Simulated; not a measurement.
# TaO3: scans of the energy surface, part 2 of 2

Aim: for TaO3, compute the harmonic modes and freeze in mode 4 at growing amplitude.

DFT r2SCAN, scalar-relativistic, plane waves, PAW.

## (7) x = -0.150 Å

Contents of input.yaml:

```yaml
crystal:
  lattice:
    - [3.9276404781, 0.0, 0.0]
    - [0.0, 3.9276404781, 0.0]
    - [0.0, 0.0, 3.9276404781]
  atoms:
    - { symbol: Ta, position: [0.508500125, 0.5, 0.5] }
    - { symbol: O, position: [-0.0197542466, 0.5, 0.5], spin: 0.38 }
    - { symbol: O, position: [0.4618091318, 0.5, 0.0], spin: 0.38 }
    - { symbol: O, position: [0.4618091318, 0.0, 0.5], spin: 0.38 }
basis:
  ecutwfc: 500
kpoints:
  mp_grid: { grid: [12, 12, 12] }
hamiltonian:
  xc: r2scan
scf:
  occupations: { method: gaussian, width: 0.15 }
output:
  forces: true
  stress: true
  eigenvalues: true
  populations: true
magnetization:
  spin_polarized: true
```

Run with:

```bash
> dft run input.yaml --threads 2 --pin off --max-ram 5120MiB --backend cpu --events-out ev --progress --plain --runs-dir out
```

The log of the run (excerpt; [...] marks lines left out):

```text
Warning: RAYON_NUM_THREADS=2 ignored (pool sized by the plan → 2); use --threads N
[...]
Pseudopotentials: kind: paw
Pseudopotential: Ta, paw, valence charge 13, recommended cutoff 500 eV (meta_gga), Ta.paw
Pseudopotential: O, paw, valence charge 6, recommended cutoff 500 eV (meta_gga), O.paw
Functional definition: r2SCAN
[...]
Crystal: 4 atoms, lattice volume = 60.589 Å³
Basis set: ecut = 500 eV, 1551 PW (Γ), exchange–correlation on 120×120×120 points (64 copies of the dense FFT grid, shifted against one another)
Bands: 21, of which v1, the nominal top of the filled ones, is band 16 counted from 1 (15 counted from 0)
Symmetry: 8 space group operations
Space group: P4mm (ITA 99), of the structure as read, at distance tolerance 3.9e-5 Å
Magnetic group: BNS 99.163 (UNI 823), of the structure as read, at distance tolerance 3.9e-5 Å
k-points: 196 of 1728 (time reversal used)
[...]
Fermi energy:    4.003255 eV
[...]
--- Forces (eV/Å), atoms counted from 1 ---
  atom   1  Ta    -1.01581416    -0.00000000     0.00000000
  atom   2  O      0.45377938    -0.00000000     0.00000000
  atom   3  O      0.28099177     0.00000000     0.00000000
  atom   4  O      0.28099177    -0.00000000     0.00000000
[...]
--- Stress (GPa, compression-positive) ---
        3.510270       0.000000       0.000000
        0.000000      -1.565592       0.000000
        0.000000       0.000000      -1.565592
  P = ⅓ Tr σ = 0.1264 GPa (1.264 kbar)
--- Band table (eV; the first three rows and the last of 392) ---
  k-point 0 ↑: bands = ["-64.7729", "-30.6664", "-30.6068", "-30.6068", "-14.9029", "-14.2602", "-14.1947", "1.2761", "1.2761", "1.3769", "2.5500", "2.5500", "2.6028", "2.8607", "2.8607", "2.9643", "7.5145", "8.0486", "8.0486", "11.1030", "11.9830"]
[...]
--- Löwdin populations: 4 sites ---
  site symbol       q [e]    m [muB]
     0     Ta     11.1420    -0.1873
     1      O      6.5732     0.3539
     2      O      6.5767     0.4224
     3      O      6.5767     0.4224
  spilling = 0.004239 (of n_electrons = 31.000000)
```

It took 65 s on 2 threads of AMD EPYC 7R43 (Zen 3), shared host; peak memory 0.92 GiB.

## (8) x = 0.075 Å

Contents of input.yaml:

```yaml
crystal:
  lattice:
    - [3.9276404781, 0.0, 0.0]
    - [0.0, 3.9276404781, 0.0]
    - [0.0, 0.0, 3.9276404781]
  atoms:
    - { symbol: Ta, position: [0.4957499375, 0.5, 0.5] }
    - { symbol: O, position: [0.0098771233, 0.5, 0.5], spin: 0.38 }
    - { symbol: O, position: [0.5190954341, 0.5, 0.0], spin: 0.38 }
    - { symbol: O, position: [0.5190954341, 0.0, 0.5], spin: 0.38 }
basis:
  ecutwfc: 500
kpoints:
  mp_grid: { grid: [12, 12, 12] }
hamiltonian:
  xc: r2scan
scf:
  occupations: { method: gaussian, width: 0.15 }
output:
  forces: true
  stress: true
  eigenvalues: true
  populations: true
magnetization:
  spin_polarized: true
```

Run with:

```bash
> dft run input.yaml --threads 2 --pin off --max-ram 5120MiB --backend cpu --events-out ev --progress --plain --runs-dir out
```

The log of the run (excerpt; [...] marks lines left out):

```text
Warning: RAYON_NUM_THREADS=2 ignored (pool sized by the plan → 2); use --threads N
[...]
[... 4 set-up lines as earlier in the session ...]
[...]
Crystal: 4 atoms, lattice volume = 60.589 Å³
Basis set: ecut = 500 eV, 1551 PW (Γ), exchange–correlation on 120×120×120 points (64 copies of the dense FFT grid, shifted against one another)
Bands: 21, of which v1, the nominal top of the filled ones, is band 16 counted from 1 (15 counted from 0)
[... 2 set-up lines as earlier in the session ...]
Magnetic group: BNS 99.163 (UNI 823), of the structure as read, at distance tolerance 3.9e-5 Å
k-points: 196 of 1728 (time reversal used)
[...]
Fermi energy:    4.024957 eV
[...]
--- Forces (eV/Å), atoms counted from 1 ---
  atom   1  Ta     0.32384407     0.00000000     0.00000000
  atom   2  O     -0.09849477     0.00000000     0.00000000
  atom   3  O     -0.11269700     0.00000000     0.00000000
  atom   4  O     -0.11269700     0.00000000     0.00000000
[...]
--- Stress (GPa, compression-positive) ---
        0.826041       0.000000       0.000000
        0.000000      -0.478031       0.000000
        0.000000       0.000000      -0.478031
  P = ⅓ Tr σ = -0.0433 GPa (-0.433 kbar)
--- Band table (eV; the first three rows and the last of 392) ---
  k-point 0 ↑: bands = ["-64.8235", "-30.6685", "-30.6546", "-30.6546", "-14.9148", "-14.2830", "-14.2669", "1.3192", "1.3192", "1.3440", "2.6569", "2.6569", "2.6608", "2.9830", "2.9830", "3.0258", "7.4793", "7.6239", "7.6239", "11.1793", "11.9461"]
[...]
--- Löwdin populations: 4 sites ---
  site symbol       q [e]    m [muB]
     0     Ta     11.1334    -0.1906
     1      O      6.5780     0.3893
     2      O      6.5790     0.4065
     3      O      6.5790     0.4065
  spilling = 0.004211 (of n_electrons = 31.000000)
```

It took 63 s on 2 threads of AMD EPYC 7R43 (Zen 3), shared host; peak memory 0.95 GiB.

## (9) x = 0.263 Å

Contents of input.yaml:

```yaml
crystal:
  lattice:
    - [3.9276404781, 0.0, 0.0]
    - [0.0, 3.9276404781, 0.0]
    - [0.0, 0.0, 3.9276404781]
  atoms:
    - { symbol: Ta, position: [0.4851247813, 0.5, 0.5] }
    - { symbol: O, position: [0.0345699316, 0.5, 0.5], spin: 0.38 }
    - { symbol: O, position: [0.5668340194, 0.5, 0.0], spin: 0.38 }
    - { symbol: O, position: [0.5668340194, 0.0, 0.5], spin: 0.38 }
basis:
  ecutwfc: 500
kpoints:
  mp_grid: { grid: [12, 12, 12] }
hamiltonian:
  xc: r2scan
scf:
  occupations: { method: gaussian, width: 0.15 }
output:
  forces: true
  stress: true
  eigenvalues: true
  populations: true
magnetization:
  spin_polarized: true
```

Run with:

```bash
> dft run input.yaml --threads 2 --pin off --max-ram 5120MiB --backend cpu --events-out ev --progress --plain --runs-dir out
```

The log of the run (excerpt; [...] marks lines left out):

```text
[...]
this state was not tested for a lower state beside it, because the mixer in use, unlike msr1, does not test its closes by its own steps (another_mixer; see scf.mixing.algorithm and scf.lower_state_search)
SCF converged after 18 iterations
Magnetization: 0.9999 μB (15.9999 up, 15.0001 down)
Absolute magnetization: 1.2842 μB (∫|ρ↑−ρ↓|, with the PAW one-centre terms)
Spin contamination: 0.0146 ħ² per cell (⟨S²⟩ above its minimum at these occupations)
Per-site moments (μB) at R_I (Å): [(-0.0394244182538967, 0.7299672044304674), (0.20779183459689712, 0.7299672044304674), (0.407637158467502, 0.8208213600910473), (0.4076371584675019, 0.8208213600910473)]
Free energy (F): -11651.597611 eV
[...]
E sigma→0 (E₀):  -11651.586031 eV
Entropy (-TS):   -0.023161 eV (-5.790 meV/atom)
Fermi energy:    3.990063 eV
[...]
--- Forces (eV/Å), atoms counted from 1 ---
  atom   1  Ta     3.03068232     0.00000000     0.00000000
  atom   2  O     -1.76378498     0.00000000     0.00000000
  atom   3  O     -0.63346685     0.00000000     0.00000000
  atom   4  O     -0.63346685     0.00000000     0.00000000
[...]
--- Stress (GPa, compression-positive) ---
       11.075079       0.000000       0.000000
        0.000000      -3.548714       0.000000
        0.000000       0.000000      -3.548714
  P = ⅓ Tr σ = 1.3259 GPa (13.259 kbar)
--- Band table (eV; the first three rows and the last of 392) ---
  k-point 0 ↑: bands = ["-64.6366", "-30.6748", "-30.4775", "-30.4775", "-14.8692", "-14.2114", "-13.9500", "1.1113", "1.1113", "1.4807", "2.2872", "2.2872", "2.5054", "2.7258", "2.7258", "2.9058", "7.6060", "9.0094", "9.0094", "10.8621", "12.0304"]
[...]
--- Löwdin populations: 4 sites ---
  site symbol       q [e]    m [muB]
     0     Ta     11.1611    -0.1769
     1      O      6.5655     0.2496
     2      O      6.5695     0.4689
     3      O      6.5695     0.4689
  spilling = 0.004335 (of n_electrons = 31.000000)
```

Run time: 78 s. Hardware: 2 threads of AMD EPYC 7R43 (Zen 3), shared host; peak memory 0.93 GiB.

## (10) At x = 0.188 Å

Contents of input.yaml:

```yaml
crystal:
  lattice:
    - [3.9276404781, 0.0, 0.0]
    - [0.0, 3.9276404781, 0.0]
    - [0.0, 0.0, 3.9276404781]
  atoms:
    - { symbol: Ta, position: [0.4893748438, 0.5, 0.5] }
    - { symbol: O, position: [0.0246928083, 0.5, 0.5], spin: 0.38 }
    - { symbol: O, position: [0.5477385853, 0.5, 0.0], spin: 0.38 }
    - { symbol: O, position: [0.5477385853, 0.0, 0.5], spin: 0.38 }
basis:
  ecutwfc: 500
kpoints:
  mp_grid: { grid: [12, 12, 12] }
hamiltonian:
  xc: r2scan
scf:
  occupations: { method: gaussian, width: 0.15 }
output:
  forces: true
  stress: true
  eigenvalues: true
  populations: true
magnetization:
  spin_polarized: true
```

Run with:

```bash
> dft run input.yaml --threads 2 --pin off --max-ram 5120MiB --backend cpu --events-out ev --progress --plain --runs-dir out
```

The log of the run (excerpt; [...] marks lines left out):

```text
[...]
this state was not tested for a lower state beside it, because the mixer in use, unlike msr1, does not test its closes by its own steps (another_mixer; see scf.mixing.algorithm and scf.lower_state_search)
SCF converged after 18 iterations
Magnetization: 1.0000 μB (16.0000 up, 15.0000 down)
Absolute magnetization: 1.3006 μB (∫|ρ↑−ρ↓|, with the PAW one-centre terms)
Spin contamination: 0.0145 ħ² per cell (⟨S²⟩ above its minimum at these occupations)
Per-site moments (μB) at R_I (Å): [(-0.045655364195835296, 0.7528553884812267), (0.27476686158949554, 0.7528553884812267), (0.37780538028551763, 0.8155759422528438), (0.37780538028551747, 0.8155759422528438)]
Free energy (F): -11651.759592 eV
[...]
E sigma→0 (E₀):  -11651.750586 eV
Entropy (-TS):   -0.018012 eV (-4.503 meV/atom)
Fermi energy:    3.993371 eV
[...]
--- Forces (eV/Å), atoms counted from 1 ---
  atom   1  Ta     1.55806122     0.00000000     0.00000000
  atom   2  O     -0.77921982     0.00000000     0.00000000
  atom   3  O     -0.38942296     0.00000000     0.00000000
  atom   4  O     -0.38942296     0.00000000     0.00000000
[...]
--- Stress (GPa, compression-positive) ---
        5.552256       0.000000       0.000000
        0.000000      -2.238632       0.000000
        0.000000       0.000000      -2.238632
  P = ⅓ Tr σ = 0.3583 GPa (3.583 kbar)
--- Band table (eV; the first three rows and the last of 392) ---
  k-point 0 ↑: bands = ["-64.7363", "-30.6681", "-30.5718", "-30.5718", "-14.8929", "-14.2435", "-14.1356", "1.2395", "1.2395", "1.4024", "2.4603", "2.4603", "2.5668", "2.8152", "2.8152", "2.9317", "7.5401", "8.3346", "8.3346", "11.0396", "12.0034"]
[...]
--- Löwdin populations: 4 sites ---
  site symbol       q [e]    m [muB]
     0     Ta     11.1476    -0.1844
     1      O      6.5704     0.3267
     2      O      6.5749     0.4345
     3      O      6.5749     0.4345
  spilling = 0.004264 (of n_electrons = 31.000000)
```

It took 73 s on 2 threads of AMD EPYC 7R43 (Zen 3), shared host; peak memory 0.94 GiB.

## (11) All points together

All points in order; energies are free energies above the reference cell:

```csv
x (Å),ΔE (meV/cell),force along the mode (eV/Å),pressure (GPa),moment (μB/cell)
-0.300,391.8,3.660,2.1,1.00
-0.150,60.6,1.023,0.1,1.00
0.000,0.0,0.000,-0.1,1.00
0.075,11.9,-0.348,0.0,1.00
0.188,108.1,-1.529,0.4,1.00
0.225,176.6,-2.144,0.7,1.00
0.263,270.1,-2.854,1.3,1.00
```

Not run, since symmetry makes them alike: 0.300 repeats -0.300, -0.225 repeats 0.225, 0.150 repeats -0.150, -0.075 repeats 0.075. Energy, pressure and gap are the same there.

## (12) Summary of results

The summary covers parts 1 to 2.

| quantity | value |
| --- | --- |
| modes | 12 from 0 to 546 cm⁻¹ |
| harmonic wavenumber of the mode (freezing in a mode) | 151 cm⁻¹ |
| the same from the force at an amplitude of 0.075 Å (freezing in a mode) | 167 cm⁻¹ |

What this shows: Normal modes: the cell is stable against its own zone-centre modes, which says nothing of other wave vectors. Freezing in a mode: the force at the smallest amplitude gives 167 cm⁻¹ against 151 cm⁻¹ from the phonon run; the difference shows that the curve is already anharmonic at that amplitude. No sampled point lies below the undisturbed cell. The magnetic state reached may not be the lowest one. The runs treat Ta without spin-orbit coupling. 
